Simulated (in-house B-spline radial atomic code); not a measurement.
# Np⁵⁺: excited configurations

How much energy does it take to promote electrons of Np⁵⁺ to other shells? Each configuration is solved by itself and compared with the reference.

The numbers are computed with in-house B-spline radial atomic code version 1 (Dirac-Hartree-Fock, average of configuration, Fermi nucleus, basis-set limit), except any that are marked as measured or tabulated.

## 1. The atom as given

```
element       : neptunium (Z = 93)
charge        : +5
electrons     : 88
configuration : [Rn] 5f2
Hamiltonian   : Dirac-Coulomb
nucleus       : Fermi, rms radius 5.744 fm
```

The outer shells:

[Rn] 5f2
```
[Rn] core
5f [↑ ][↑ ][  ][  ][  ][  ][  ]
```

The boxes draw the filling by Hund's rule, which heavy ions in jj coupling don't follow; these runs average over all states of the configuration.

The run's settings:

```ini
Z = 93
electrons = 88.0
configuration = [Rn] 5f2
hamiltonian = dirac
method = hf
spin_polarised = False
nucleus = fermi
rms_radius = 5.743554869145866
mass_number = 237
atomic_mass = 237.04817164
speed_of_light = 137.035999084
```

The reference is known from an earlier run: -28842.735298 hartree in all. Up to eight levels, counted from the top:

```tsv
orbital	occupation	energy (eV)	<r> (bohr)
5p3/2	4	-286.78	0.7555
5d3/2	4	-180.85	0.8412
5d5/2	6	-171.61	0.8676
6s1/2	2	-112.53	1.409
6p1/2	2	-88.513	1.527
6p3/2	4	-76.214	1.699
5f5/2	0.857143	-64.881	1.195
5f7/2	1.14286	-63.824	1.215
```

## 2. [Xe] 4f14 5d9 5f2 6s2 6p6 9p1

Settings: those of step 1 with these lines changed.

```diff
@@ -2,3 +2,3 @@
 electrons = 88.0
-configuration = [Rn] 5f2
+configuration = [Xe] 4f14 5d9 5f2 6s2 6p6 9p1
 hamiltonian = dirac
```

From the run's result record (rounded, not every field):

```text
{
  "status": "converged",
  "scf [iteration, energy, orbital gradient]": [
    [1, -28824.9666759, 1.83],
    [2, -28835.4819082, 0.262],
    [3, -28836.815203, 0.0858],
    [4, -28836.949079, 0.0323],
    [5, -28836.9665218, 0.00905],
    [6, -28836.9682137, 0.00193],
    [7, -28836.9682991, 0.000224],
    [8, -28836.9682997, 4.28e-05],
    [9, -28836.9682998, 8.05e-07]
  ],
  "energy [hartree]": {"total": -28836.9682998, "kinetic": 35452.2180178, "nuclear": -74311.5322044, "coulomb": 10493.1200741, "exact_exchange": -470.77418724},
  "breit [hartree]": {"gaunt": 43.72817, "retardation": -4.605659, "frequency_dependence": -1.059734},
  "qed [hartree]": {"self_energy": 35.51428, "uehling": -9.00597, "wichmann_kroll": 0.4853398},
  "total_with_corrections [hartree]": -28771.8740748,
  "orbitals [hartree, bohr; first row names the columns]": [
    ["name", "occ", "eps", "<r>"],
    ["1s1/2", 2.0, -4395.9429, 0.01344],
    ["2s1/2", 2.0, -833.81236, 0.055593],
    ["2p1/2", 2.0, -803.44027, 0.045008],
    ["2p3/2", 4.0, -654.84937, 0.055334],
    ["3s1/2", 2.0, -216.58725, 0.14467],
    ["3p1/2", 2.0, -202.8026, 0.13596],
    ["3p3/2", 4.0, -168.11692, 0.15445],
    ["3d3/2", 4.0, -146.44685, 0.13331],
    ["3d5/2", 6.0, -139.50449, 0.13877],
    ["4s1/2", 2.0, -59.411658, 0.31421],
    ["4p1/2", 2.0, -53.133849, 0.31256],
    ["4p3/2", 4.0, -43.923591, 0.34781],
    ["4d3/2", 4.0, -33.89811, 0.34475],
    ["4d5/2", 6.0, -32.197696, 0.35548],
    ["5s1/2", 2.0, -15.973656, 0.65402],
    ["5p1/2", 2.0, -13.396137, 0.67876],
    ["5p3/2", 4.0, -11.163591, 0.75136],
    ["4f5/2", 6.0, -18.992663, 0.3438],
    ["4f7/2", 8.0, -18.551221, 0.34905],
    ["5d3/2", 3.6, -7.2797121, 0.83282],
    ["5d5/2", 5.4, -6.9339666, 0.85801],
    ["5f5/2", 0.85714, -2.9192766, 1.1405],
    ["5f7/2", 1.1429, -2.8751016, 1.1575],
    ["6s1/2", 2.0, -4.6140452, 1.3775],
    ["6p1/2", 2.0, -3.6975814, 1.4835],
    ["6p3/2", 4.0, -3.2086051, 1.6421],
    ["9p1/2", 0.33333, -0.56968741, 7.829],
    ["9p3/2", 0.66667, -0.54375105, 8.2086]
  ],
  "sum_r [bohr^k]": {"-1": 799.2062, "1": 49.98138, "2": 113.3976},
  "energy_minus_base [hartree]": 5.76699871,
  "energy_minus_base_with_corrections [hartree]": 5.76732977
}
```

It took 1.3 s on 1 thread, shared host.

energy_minus_base is the energy less that of the reference run.

## 3. [Rn] 5f1 9d1

Settings: those of step 2 with these lines changed.

```diff
@@ -2,3 +2,3 @@
 electrons = 88.0
-configuration = [Xe] 4f14 5d9 5f2 6s2 6p6 9p1
+configuration = [Rn] 5f1 9d1
 hamiltonian = dirac
```

Result record:

```text
{
  "status": "converged",
  "scf [iteration, energy, orbital gradient]": [
    [1, -28831.4570649, 1.83],
    [2, -28840.0796955, 0.204],
    [3, -28840.794017, 0.0671],
    [4, -28840.8707273, 0.0246],
    [5, -28840.8818986, 0.00771],
    [6, -28840.8827334, 0.00136],
    [7, -28840.8827697, 0.000224],
    [8, -28840.8827702, 2.09e-05],
    [9, -28840.8827702, 5.82e-07]
  ],
  "energy [hartree]": {"total": -28840.8827702, "kinetic": 35456.0633146, "nuclear": -74330.5073646, "coulomb": 10505.6490014, "exact_exchange": -472.087721591},
  "breit [hartree]": {"gaunt": 43.73575, "retardation": -4.606849, "frequency_dependence": -1.059646},
  "qed [hartree]": {"self_energy": 35.5133, "uehling": -9.005691, "wichmann_kroll": 0.4853248},
  "total_with_corrections [hartree]": -28775.7827815,
  "orbitals [hartree, bohr; first row names the columns]": [
    ["name", "occ", "eps", "<r>"],
    ["1s1/2", 2.0, -4395.733, 0.01344],
    ["2s1/2", 2.0, -833.61099, 0.055594],
    ["2p1/2", 2.0, -803.2356, 0.045008],
    ["2p3/2", 4.0, -654.64873, 0.055335],
    ["3s1/2", 2.0, -216.42139, 0.14468],
    ["3p1/2", 2.0, -202.63401, 0.13597],
    ["3p3/2", 4.0, -167.95223, 0.15446],
    ["3d3/2", 4.0, -146.27769, 0.13332],
    ["3d5/2", 6.0, -139.33679, 0.13877],
    ["4s1/2", 2.0, -59.261217, 0.31423],
    ["4p1/2", 2.0, -52.984365, 0.31258],
    ["4p3/2", 4.0, -43.774864, 0.34786],
    ["4d3/2", 4.0, -33.753642, 0.34446],
    ["4d5/2", 6.0, -32.053688, 0.35517],
    ["5s1/2", 2.0, -15.88294, 0.65533],
    ["5p1/2", 2.0, -13.321554, 0.6804],
    ["5p3/2", 4.0, -11.103039, 0.75336],
    ["4f5/2", 6.0, -18.842355, 0.34403],
    ["4f7/2", 8.0, -18.401132, 0.3493],
    ["5d3/2", 4.0, -7.1867804, 0.83643],
    ["5d5/2", 6.0, -6.8432995, 0.86208],
    ["6s1/2", 2.0, -4.5959521, 1.3843],
    ["6p1/2", 2.0, -3.6858327, 1.4917],
    ["6p3/2", 4.0, -3.2041733, 1.6511],
    ["5f5/2", 0.42857, -2.8906551, 1.1529],
    ["5f7/2", 0.57143, -2.8487983, 1.1702],
    ["9d3/2", 0.4, -0.45344319, 9.5355],
    ["9d5/2", 0.6, -0.44863863, 9.6427]
  ],
  "sum_r [bohr^k]": {"-1": 799.4103, "1": 51.32912, "2": 143.2194},
  "energy_minus_base [hartree]": 1.85252828,
  "energy_minus_base_with_corrections [hartree]": 1.85862305
}
```

It took 1.3 s on 1 thread, shared host.

## 4. Configuration [Xe] 4f13 5d10 5f2 6s2 6p6 7d1

Settings: those of step 3 with these lines changed.

```diff
@@ -2,3 +2,3 @@
 electrons = 88.0
-configuration = [Rn] 5f1 9d1
+configuration = [Xe] 4f13 5d10 5f2 6s2 6p6 7d1
 hamiltonian = dirac
```

Result record:

```text
{
  "status": "converged",
  "scf [iteration, energy, orbital gradient]": [
    [1, -28812.8215036, 1.83],
    [2, -28824.044237, 0.301],
    [3, -28826.0514777, 0.0863],
    [4, -28826.2116849, 0.0337],
    [5, -28826.2299698, 0.0114],
    [6, -28826.2318921, 0.00274],
    [7, -28826.2320521, 0.000204],
    [8, -28826.2320528, 4.04e-05],
    [9, -28826.2320528, 1.37e-06],
    [10, -28826.2320528, 1.19e-07]
  ],
  "energy [hartree]": {"total": -28826.2320528, "kinetic": 35444.1364876, "nuclear": -74254.9212982, "coulomb": 10453.2884096, "exact_exchange": -468.735651774},
  "breit [hartree]": {"gaunt": 43.74261, "retardation": -4.608961, "frequency_dependence": -1.060418},
  "qed [hartree]": {"self_energy": 35.51971, "uehling": -9.006825, "wichmann_kroll": 0.485386},
  "total_with_corrections [hartree]": -28761.1227324,
  "orbitals [hartree, bohr; first row names the columns]": [
    ["name", "occ", "eps", "<r>"],
    ["1s1/2", 2.0, -4396.5708, 0.01344],
    ["2s1/2", 2.0, -834.51804, 0.055596],
    ["2p1/2", 2.0, -804.12662, 0.045011],
    ["2p3/2", 4.0, -655.55642, 0.055339],
    ["3s1/2", 2.0, -217.39524, 0.14466],
    ["3p1/2", 2.0, -203.60269, 0.13595],
    ["3p3/2", 4.0, -168.91638, 0.15442],
    ["3d3/2", 4.0, -147.23588, 0.13329],
    ["3d5/2", 6.0, -140.29633, 0.13873],
    ["4s1/2", 2.0, -60.007548, 0.31344],
    ["4p1/2", 2.0, -53.723548, 0.31168],
    ["4p3/2", 4.0, -44.444755, 0.34659],
    ["4d3/2", 4.0, -34.40811, 0.34275],
    ["4d5/2", 6.0, -32.689705, 0.35328],
    ["5s1/2", 2.0, -16.118829, 0.64949],
    ["5p1/2", 2.0, -13.535691, 0.67339],
    ["5p3/2", 4.0, -11.254026, 0.74495],
    ["4f5/2", 5.5714, -19.569467, 0.34053],
    ["4f7/2", 7.4286, -19.120917, 0.34563],
    ["5d3/2", 4.0, -7.2949551, 0.82343],
    ["5d5/2", 6.0, -6.9369464, 0.84849],
    ["5f5/2", 0.85714, -2.8746371, 1.1165],
    ["5f7/2", 1.1429, -2.8279926, 1.1336],
    ["6s1/2", 2.0, -4.5294896, 1.37],
    ["6p1/2", 2.0, -3.6083878, 1.4753],
    ["6p3/2", 4.0, -3.1151631, 1.6346],
    ["7d3/2", 0.4, -1.0076183, 4.1354],
    ["7d5/2", 0.6, -0.99156072, 4.21]
  ],
  "sum_r [bohr^k]": {"-1": 798.5975, "1": 46.25758, "2": 60.21173},
  "energy_minus_base [hartree]": 16.5032457,
  "energy_minus_base_with_corrections [hartree]": 16.5186722
}
```

Wall time 1.3 s (1 thread, shared host).

## 5. [Xe] 4f14 5d9 5f2 6s2 6p6 6d1

Settings: those of step 4 with these lines changed.

```diff
@@ -2,3 +2,3 @@
 electrons = 88.0
-configuration = [Xe] 4f13 5d10 5f2 6s2 6p6 7d1
+configuration = [Xe] 4f14 5d9 5f2 6s2 6p6 6d1
 hamiltonian = dirac
```

Result record:

```text
{
  "status": "converged",
  "scf [iteration, energy, orbital gradient]": [
    [1, -28826.5846619, 1.83],
    [2, -28836.5548284, 0.261],
    [3, -28838.1173836, 0.0799],
    [4, -28838.2653047, 0.0294],
    [5, -28838.2829109, 0.00955],
    [6, -28838.2848986, 0.00211],
    [7, -28838.2849986, 0.000294],
    [8, -28838.2849995, 3.91e-05],
    [9, -28838.2849996, 1.02e-06],
    [10, -28838.2849996, 1.54e-07]
  ],
  "energy [hartree]": {"total": -28838.2849995, "kinetic": 35453.3352108, "nuclear": -74341.8340933, "coulomb": 10521.1706854, "exact_exchange": -470.956802522},
  "breit [hartree]": {"gaunt": 43.72778, "retardation": -4.605638, "frequency_dependence": -1.059643},
  "qed [hartree]": {"self_energy": 35.51369, "uehling": -9.005851, "wichmann_kroll": 0.4853333},
  "total_with_corrections [hartree]": -28773.1915367,
  "orbitals [hartree, bohr; first row names the columns]": [
    ["name", "occ", "eps", "<r>"],
    ["1s1/2", 2.0, -4395.6142, 0.01344],
    ["2s1/2", 2.0, -833.48086, 0.055593],
    ["2p1/2", 2.0, -803.10905, 0.045008],
    ["2p3/2", 4.0, -654.51795, 0.055334],
    ["3s1/2", 2.0, -216.25827, 0.14467],
    ["3p1/2", 2.0, -202.4734, 0.13596],
    ["3p3/2", 4.0, -167.78818, 0.15445],
    ["3d3/2", 4.0, -146.11796, 0.13331],
    ["3d5/2", 6.0, -139.17572, 0.13877],
    ["4s1/2", 2.0, -59.085442, 0.31422],
    ["4p1/2", 2.0, -52.807887, 0.31257],
    ["4p3/2", 4.0, -43.597886, 0.34782],
    ["4d3/2", 4.0, -33.573441, 0.34476],
    ["4d5/2", 6.0, -31.873104, 0.35549],
    ["5s1/2", 2.0, -15.653792, 0.65416],
    ["5p1/2", 2.0, -13.077694, 0.67888],
    ["5p3/2", 4.0, -10.845939, 0.75153],
    ["4f5/2", 6.0, -18.667428, 0.34383],
    ["4f7/2", 8.0, -18.226027, 0.34909],
    ["5d3/2", 3.6, -6.9647828, 0.8331],
    ["5d5/2", 5.4, -6.6193874, 0.85839],
    ["5f5/2", 0.85714, -2.6110584, 1.1514],
    ["5f7/2", 1.1429, -2.5672676, 1.1692],
    ["6s1/2", 2.0, -4.3160384, 1.3866],
    ["6p1/2", 2.0, -3.4140995, 1.4982],
    ["6p3/2", 4.0, -2.9375566, 1.6636],
    ["6d3/2", 0.4, -1.9039032, 2.0803],
    ["6d5/2", 0.6, -1.8612872, 2.1394]
  ],
  "sum_r [bohr^k]": {"-1": 799.532, "1": 44.17612, "2": 46.42451},
  "energy_minus_base [hartree]": 4.45029893,
  "energy_minus_base_with_corrections [hartree]": 4.44986781
}
```

It took 1.2 s on 1 thread, shared host.

## 6. [Xe] 4f13 5d10 5f2 6s2 6p6 9p1

Settings: those of step 5 with these lines changed.

```diff
@@ -2,3 +2,3 @@
 electrons = 88.0
-configuration = [Xe] 4f14 5d9 5f2 6s2 6p6 6d1
+configuration = [Xe] 4f13 5d10 5f2 6s2 6p6 9p1
 hamiltonian = dirac
```

Result record:

```text
{
  "status": "converged",
  "scf [iteration, energy, orbital gradient]": [
    [1, -28812.2789597, 1.83],
    [2, -28823.6392209, 0.305],
    [3, -28825.6029901, 0.0925],
    [4, -28825.7672484, 0.0345],
    [5, -28825.7859405, 0.011],
    [6, -28825.788012, 0.0028],
    [7, -28825.7881775, 0.000241],
    [8, -28825.7881782, 4.6e-05],
    [9, -28825.7881783, 8.08e-07]
  ],
  "energy [hartree]": {"total": -28825.7881782, "kinetic": 35443.7534982, "nuclear": -74243.4559993, "coulomb": 10442.622173, "exact_exchange": -468.707850096},
  "breit [hartree]": {"gaunt": 43.7428, "retardation": -4.608978, "frequency_dependence": -1.060446},
  "qed [hartree]": {"self_energy": 35.51986, "uehling": -9.006854, "wichmann_kroll": 0.4853876},
  "total_with_corrections [hartree]": -28760.6785898,
  "orbitals [hartree, bohr; first row names the columns]": [
    ["name", "occ", "eps", "<r>"],
    ["1s1/2", 2.0, -4396.6949, 0.01344],
    ["2s1/2", 2.0, -834.64305, 0.055596],
    ["2p1/2", 2.0, -804.25156, 0.045011],
    ["2p3/2", 4.0, -655.68142, 0.055339],
    ["3s1/2", 2.0, -217.51963, 0.14466],
    ["3p1/2", 2.0, -203.72717, 0.13595],
    ["3p3/2", 4.0, -169.04072, 0.15442],
    ["3d3/2", 4.0, -147.36026, 0.13329],
    ["3d5/2", 6.0, -140.42067, 0.13873],
    ["4s1/2", 2.0, -60.13115, 0.31344],
    ["4p1/2", 2.0, -53.84712, 0.31167],
    ["4p3/2", 4.0, -44.568224, 0.34658],
    ["4d3/2", 4.0, -34.531293, 0.34275],
    ["4d5/2", 6.0, -32.812851, 0.35328],
    ["5s1/2", 2.0, -16.240708, 0.64946],
    ["5p1/2", 2.0, -13.65727, 0.67335],
    ["5p3/2", 4.0, -11.375341, 0.7449],
    ["4f5/2", 5.5714, -19.692803, 0.34052],
    ["4f7/2", 7.4286, -19.244233, 0.34562],
    ["5d3/2", 4.0, -7.4155399, 0.82335],
    ["5d5/2", 6.0, -7.0574013, 0.84839],
    ["5f5/2", 0.85714, -2.9937562, 1.1149],
    ["5f7/2", 1.1429, -2.9469903, 1.1319],
    ["6s1/2", 2.0, -4.6462478, 1.3685],
    ["6p1/2", 2.0, -3.7229642, 1.4735],
    ["6p3/2", 4.0, -3.227905, 1.6322],
    ["9p1/2", 0.33333, -0.57120281, 7.8078],
    ["9p3/2", 0.66667, -0.54514732, 8.1871]
  ],
  "sum_r [bohr^k]": {"-1": 798.4742, "1": 50.11744, "2": 112.9707},
  "energy_minus_base [hartree]": 16.9471202,
  "energy_minus_base_with_corrections [hartree]": 16.9628148
}
```

Run time: 1.3 s. Hardware: 1 thread, shared host.

## 7. Configuration [Xe] 4f14 5d10 5f2 6s2 6p5 8d1

Settings: those of step 6 with these lines changed.

```diff
@@ -2,3 +2,3 @@
 electrons = 88.0
-configuration = [Xe] 4f13 5d10 5f2 6s2 6p6 9p1
+configuration = [Xe] 4f14 5d10 5f2 6s2 6p5 8d1
 hamiltonian = dirac
```

Result record:

```text
{
  "status": "converged",
  "scf [iteration, energy, orbital gradient]": [
    [1, -28830.0217539, 1.83],
    [2, -28839.195811, 0.252],
    [3, -28840.3172394, 0.0719],
    [4, -28840.4266221, 0.0282],
    [5, -28840.4407213, 0.00922],
    [6, -28840.4421032, 0.00187],
    [7, -28840.4421665, 0.000319],
    [8, -28840.4421678, 3.16e-05],
    [9, -28840.4421678, 1.12e-06],
    [10, -28840.4421678, 1.04e-07]
  ],
  "energy [hartree]": {"total": -28840.4421678, "kinetic": 35454.5749682, "nuclear": -74344.7635029, "coulomb": 10521.4046791, "exact_exchange": -471.658312273},
  "breit [hartree]": {"gaunt": 43.72576, "retardation": -4.605406, "frequency_dependence": -1.059203},
  "qed [hartree]": {"self_energy": 35.51154, "uehling": -9.005467, "wichmann_kroll": 0.4853109},
  "total_with_corrections [hartree]": -28775.3518446,
  "orbitals [hartree, bohr; first row names the columns]": [
    ["name", "occ", "eps", "<r>"],
    ["1s1/2", 2.0, -4395.5713, 0.01344],
    ["2s1/2", 2.0, -833.42393, 0.055593],
    ["2p1/2", 2.0, -803.05302, 0.045008],
    ["2p3/2", 4.0, -654.46111, 0.055335],
    ["3s1/2", 2.0, -216.21246, 0.14468],
    ["3p1/2", 2.0, -202.42594, 0.13597],
    ["3p3/2", 4.0, -167.74316, 0.15446],
    ["3d3/2", 4.0, -146.07233, 0.13332],
    ["3d5/2", 6.0, -139.13064, 0.13877],
    ["4s1/2", 2.0, -59.054379, 0.31425],
    ["4p1/2", 2.0, -52.77723, 0.31261],
    ["4p3/2", 4.0, -43.569152, 0.3479],
    ["4d3/2", 4.0, -33.550172, 0.34448],
    ["4d5/2", 6.0, -31.85043, 0.3552],
    ["5s1/2", 2.0, -15.684077, 0.6562],
    ["5p1/2", 2.0, -13.127518, 0.68227],
    ["5p3/2", 4.0, -10.917743, 0.75624],
    ["4f5/2", 6.0, -18.640946, 0.34407],
    ["4f7/2", 8.0, -18.199854, 0.34933],
    ["5d3/2", 4.0, -7.0235691, 0.8392],
    ["5d5/2", 6.0, -6.6836265, 0.8654],
    ["5f5/2", 0.85714, -2.7432796, 1.1717],
    ["5f7/2", 1.1429, -2.7039384, 1.1897],
    ["6s1/2", 2.0, -4.4340678, 1.3926],
    ["6p1/2", 1.6667, -3.5717044, 1.504],
    ["6p3/2", 3.3333, -3.1065978, 1.6657],
    ["8d3/2", 0.4, -0.64141591, 6.6456],
    ["8d5/2", 0.6, -0.63334286, 6.7361]
  ],
  "sum_r [bohr^k]": {"-1": 799.5635, "1": 48.1669, "2": 89.70405},
  "energy_minus_base [hartree]": 2.29313067,
  "energy_minus_base_with_corrections [hartree]": 2.28955999
}
```

Wall time 1.4 s (1 thread, shared host).

## 8. The excitation energies

| net move | configuration | energy above the reference (eV) | with Breit, QED, recoil (eV) | largest <r> (bohr) |
| --- | --- | --- | --- | --- |
| 5f → 9d | [Rn] 5f1 9d1 | 50.410 | 50.576 | 9.64 |
| 6p → 8d | [Xe] 4f14 5d10 5f2 6s2 6p5 8d1 | 62.399 | 62.302 | 6.74 |
| 5d → 6d | [Xe] 4f14 5d9 5f2 6s2 6p6 6d1 | 121.10 | 121.09 | 2.14 |
| 5d → 9p | [Xe] 4f14 5d9 5f2 6s2 6p6 9p1 | 156.93 | 156.94 | 8.21 |
| 4f → 7d | [Xe] 4f13 5d10 5f2 6s2 6p6 7d1 | 449.08 | 449.50 | 4.21 |
| 4f → 9p | [Xe] 4f13 5d10 5f2 6s2 6p6 9p1 | 461.15 | 461.58 | 8.19 |

Quantum defects of the promoted electron, δ = n − ζ/√(−2ε) with ζ = 6 and ε its orbital energy in hartree:

| promotion | δ |
| --- | --- |
| 5f → 9d | 2.679 |
| 6p → 8d | 2.682 |
| 5d → 9p | 3.292 |
| 4f → 7d | 2.753 |
| 4f → 9p | 3.299 |

At the bottom stands 5f → 9d (50.410 eV), at the top 4f → 9p (461.15 eV). 4 of them lie more than 2 % above the ionisation threshold that Koopmans' theorem gives (63.824 eV), where such states can decay by emitting an electron. Of those tabulated, the defect is largest for 9p (3.30) and least for 9d (2.68): low angular momentum penetrates the core, high angular momentum stays outside it. Two partly filled shells share a symmetry and can mix in the average, which may lower the energy, for: 5d → 6d; 4f → 7d; 4f → 9p. These are averages over configurations, without correlation, not spectroscopic levels.
